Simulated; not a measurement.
## EuTiO3 under changes of volume

One of the cells (11.909 Å³/atom); the others are scaled copies at fixed shape and fractional positions:

```
Eu Ti O
1.0
     3.90500    0.00000    0.00000
     0.00000    3.90500    0.00000
     0.00000    0.00000    3.90500
Eu Ti O
1 1 3
Cartesian
  0.0000 0.0000 0.0000
  1.9525 1.9525 1.9525
  1.9525 0.0000 1.9525
  0.0000 1.9525 1.9525
  1.9525 1.9525 0.0000
```

| Quantity | Value |
| --- | --- |
| Program | unnamed code |
| Functional | revPBE |
| Dispersion | D4 |
| Potentials or basis | built-in PAW |
| Cutoff | 420 eV (not typed: the program's choice for these potentials) |
| k mesh | 7 × 7 × 7 |
| Occupations | fermi-dirac, width 0.05 eV |
| Spin | collinear spin, ferromagnetic start |
| Starting moments | [7.0, 1.0, 0.0, 0.0, 0.0] μB |

| volume (Å³/atom) | energy over the lowest point (meV/atom) | pressure (GPa) |
| --- | --- | --- |
| 11.195 | 28.04 | 12.9 |
| 11.433 | 12.36 | 8.3 |
| 11.671 | 3.24 | 4.1 |
| 11.909 | 0.00 | 0.4 |
| 12.148 | ? | ? |
| 12.386 | 8.77 | -6.0 |
| 12.624 | 19.80 | -8.7 |

Problem. What does the run at 12.148 Å³/atom give?

Solution. Energy over the lowest point 2.03 meV/atom; pressure -3.0 GPa.

Worked out: A Birch-Murnaghan fit of order 3 (a polynomial in V^(-2/3)) to the other rows has its minimum at 11.93 Å³/atom with B0 = V·E''(V) = 176 GPa and B' = 4.4. It gives 2.02 meV/atom at 12.148 Å³/atom, against the run's 2.03, and -dE/dV = -3.0 GPa, against -3.0.

Energies are extrapolated to zero smearing.

Caveats: a cell with one magnetic atom can't hold antiferromagnetic order, which such compounds often take; without U or exact exchange the f levels are misplaced, which can shift volumes; pairwise dispersion overbinds metals, which lowers pressure and volume; the PAW data sets come from PBE, with cores solved anew for the run's functional, which leaves a small shift of forces and pressure.

Run times: 7 timed runs behind this (revPBE+D4 single point; inputs of 5 atoms) needed 4.8 to 5.6 s of wall time each (median 5.2 s), on 2 threads of Arm Neoverse V2. Launch command: `dft run input.yaml --threads 2 --pin off --max-ram 5120MiB --backend cpu --events-out ev --progress --plain --runs-dir out`. The hosts were shared, and the program was a development build.
